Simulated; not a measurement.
**C₂H₄BrClSi: trial inputs and their diagnosis**

Aim: try 3 inputs for C₂H₄BrClSi as typed, read how each ends, and find what has to change.

Method: the settings change from run to run; program: unnamed code, Gaussian basis.

**1. The molecule**

The structure was relaxed beforehand with PBE0-D4 in a triple-zeta def2 set.

SMILES `C=C[SiH](Cl)Br`, 9 atoms, charge 0, spin multiplicity 1.

Atoms are counted from 1 here; the program's logs count them from 0.

Bond lengths: C1–C2 1.330 Å, C1–H6 1.087 Å, C1–H7 1.086 Å, C2–Si3 1.840 Å, C2–H8 1.087 Å, Si3–Cl4 2.047 Å, Si3–Br5 2.214 Å, Si3–H9 1.477 Å. Angles: C2–C1–H6 121.8°, C2–C1–H7 122.1°, H6–C1–H7 116.1°, C1–C2–Si3 120.7°, C1–C2–H8 119.7°, Si3–C2–H8 119.6°, C2–Si3–Cl4 110.5°, C2–Si3–Br5 110.2°, C2–Si3–H9 111.0°, Cl4–Si3–Br5 108.2°, Cl4–Si3–H9 108.6°, Br5–Si3–H9 108.3°.

Geometry (Å):

```mol
C2H4BrClSi
  3D, bonds by distance, orders not assigned

  9  8  0  0  0  0  0  0  0  0999 V2000
   -1.3917   -0.7513   -0.1976 C   0  0
   -0.6136    0.1432    0.4055 C   0  0
    1.1332    0.3761   -0.1227 Si  0  0
    1.4500    2.3078   -0.7229 Cl  0  0
    2.5053   -0.0596    1.5600 Br  0  0
   -1.0286   -1.3673   -1.0158 H   0  0
   -2.4248   -0.9099    0.0974 H   0  0
   -1.0124    0.7404    1.2221 H   0  0
    1.4711   -0.5259   -1.2430 H   0  0
  1  2  8  0
  2  3  8  0
  3  4  8  0
  3  5  8  0
  1  6  8  0
  1  7  8  0
  2  8  8  0
  3  9  8  0
M  END
```

**2. Try 1**

The input, in.yaml:

```yaml
crystal:
  periodic: [false, false, false]
  atoms:
    - {symbol: C, position_ang: [-1.423013, -0.769117, -0.187514]}
    - {symbol: C, position_ang: [-0.621055, 0.076379, 0.429454]}
    - {symbol: Si, position_ang: [1.153389, 0.367646, -0.141002]}
    - {symbol: Cl, position_ang: [1.476968, 2.267205, -0.797330]}
    - {symbol: Br, position_ang: [2.514237, -0.020659, 1.512157]}
    - {symbol: H, position_ang: [-1.011006, -1.343216, -0.977299]}
    - {symbol: H, position_ang: [-2.468443, -0.934343, 0.134770]}
    - {symbol: H, position_ang: [-0.986917, 0.772706, 1.216024]}
    - {symbol: H, position_ang: [1.462772, -0.482426, -1.224979]}
basis:
  gaussian: {orbitals: aug-pcseg-2}
hamiltonian: {xc: {name: HF}}
correlation: {active_space: {window: {electrons: 40, orbitals: 30}}}
output: {forces: true}
```

The run is started by

```console
$ dft run in.yaml --threads 4 --pin off --events-out ev --progress --plain --max-ram 10444MiB
```

Output:

```text
Functional definition: HF
  name "HF"
  cite "Fock, Z. Phys. 61, 126 (1930) doi:10.1007/BF01340294"
  parent pbe
  exchange = exact_x
  correlation = 0
2143 factors; integrals over basis functions are off by at most 9.9e-4 eV
mean field evaluation 1: about -92490.3991 eV, gradient 3.1e1 eV
mean field evaluation 2: about -92490.5631 eV, gradient 3.1e1 eV
mean field evaluation 4: about -92493.3391 eV, gradient 3.1e0 eV
mean field evaluation 8: about -92493.3792 eV, gradient 1.7e-1 eV
mean field -92493.37934467 eV, -3399.0689966524 hartree, gradient 2.7e-6 eV, S^2 0.000000; 0 other end points of the search recorded, 0 dependent functions left out
reference -92493.37934467 eV, -3399.0689966524 hartree; 41, 41 occupied and 302, 302 virtual orbitals, 2143 factors
Error: with its determinants' occupation strings and the model space of its search, the run needs 174.29 GiB of memory, and 10.19 GiB are given
refused for memory
```

Wall time 29 s (4 threads of Arm Neoverse V2, shared host); peak memory 1.6 GiB.

**Diagnosis.** The program declined to go on. The line that matters: «with its determinants' occupation strings and the model space of its search, the run needs 174.29 GiB of memory, and 10.19 GiB are given» The memory limit is under what the program plans for this job. It asks for 174.29 GiB, and 10.19 GiB are there. What to do: give it more memory, or shrink what the message names as the largest carriers. Its coordinates are also moved off the relaxed structure.

**3. Try 2**

The input, in.yaml:

```yaml
crystal:
  periodic: [false, false, false]
  atoms:
    - {symbol: C, position_ang: [-1.391655, -0.751319, -0.197571]}
    - {symbol: C, position_ang: [-0.613618, 0.143249, 0.405514]}
    - {symbol: Si, position_ang: [1.133153, 0.376091, -0.122681]}
    - {symbol: Cl, position_ang: [1.449962, 2.307820, -0.722898]}
    - {symbol: Br, position_ang: [2.505274, -0.059597, 1.560011]}
    - {symbol: H, position_ang: [-1.028598, -1.367339, -1.015820]}
    - {symbol: H, position_ang: [-2.424789, -0.909870, 0.097355]}
    - {symbol: H, position_ang: [-1.012428, 0.740427, 1.222091]}
    - {symbol: H, position_ang: [1.471098, -0.525862, -1.243001]}
basis:
  gaussian: {orbitals: aug-cc-pVTZ}
total_charge: 4
magnetization: {spin_polarized: true, initial_magnetization: 0}
hamiltonian: {xc: {name: SPW92}}
```

Same command.

Output, cut to the lines that bear on the results:

```text
Functional definition: SPW92
  name "SPW92"
  cite "Dirac, Proc. Camb. Phil. Soc. 26, 376 (1930) doi:10.1017/S0305004100016108"
  cite "Slater, Phys. Rev. 81, 385 (1951) doi:10.1103/PhysRev.81.385"
  cite "Perdew & Wang, Phys. Rev. B 45, 13244 (1992) doi:10.1103/PhysRevB.45.13244"
[...]
1767 factors; their error is unknown
[...]
mean field -92328.24993088 eV, -3393.0006026244 hartree, gradient 8.6e-6 eV, S^2 1.427343; 15 other end points of the search recorded, 0 dependent functions left out
reference -92328.24996621 eV, -3393.0006039226 hartree; 39, 39 occupied and 304, 304 virtual orbitals, 1767 factors
Total energy: -92328.24996621 eV, -3393.0006039226 hartree
```

It took 84 s on 4 threads of Arm Neoverse V2, shared host; peak memory 2.2 GiB.

**Diagnosis.** It ended without an error, which proves nothing about the input. The charge is far from anything that the molecule holds. It asks for charge +4; the species has 0. Its energy belongs to another ion. Cure: type the charge that the molecule really has.

**4. Try 3**

The input, in.yaml:

```yaml
crystal:
  periodic: [false, false, false]
  atoms:
    - {symbol: C, position_ang: [-1.391655, -0.751319, -0.197571]}
    - {symbol: C, position_ang: [-0.613618, 0.143249, 0.405514]}
    - {symbol: Si, position_ang: [1.133153, 0.376091, -0.122681]}
    - {symbol: Cl, position_ang: [1.449962, 2.307820, -0.722898]}
    - {symbol: Br, position_ang: [2.505274, -0.059597, 1.560011]}
    - {symbol: H, position_ang: [-1.028598, -1.367339, -1.015820]}
    - {symbol: H, position_ang: [-2.424789, -0.909870, 0.097355]}
    - {symbol: H, position_ang: [-1.012428, 0.740427, 1.222091]}
    - {symbol: H, position_ang: [-1.391655, -0.751319, -0.197571]}
basis:
  gaussian: {orbitals: def2-TZVP}
total_charge: -1
magnetization: {spin_polarized: true, initial_magnetization: 1}
hamiltonian: {xc: {name: BHLYP}, dispersion: d4}
accuracy: high
output: {forces: true}
```

Same command.

Output:

```text
Error: two nuclei lie on one point
```

Wall time 0.05 s (4 threads of Arm Neoverse V2, shared host).

Diagnosis: Refused before any calculation. One atom was put on top of another. The shortest distance is 0.00 Å (C1–H9), against 1.09 Å in the relaxed molecule. It also asks for charge -1 and multiplicity 2, another species or state than the molecule above. To mend it, restore the atom's position, and set charge and spin to those of the species named.

**5. Summary**

```
try              level      ended                                                          cause    time
  1     HF/aug-pcseg-2    refused  the memory limit is under what the program plans for this job    29 s
  2  SPW92/aug-cc-pVTZ  converged        the charge is far from anything that the molecule holds    84 s
  3    BHLYP/def2-TZVP    refused                             one atom was put on top of another  0.05 s
```

2 refused, 1 converged. The dangerous case is the input that converges on a wrong geometry, charge, spin, basis or grid: often only a look at the input shows it.
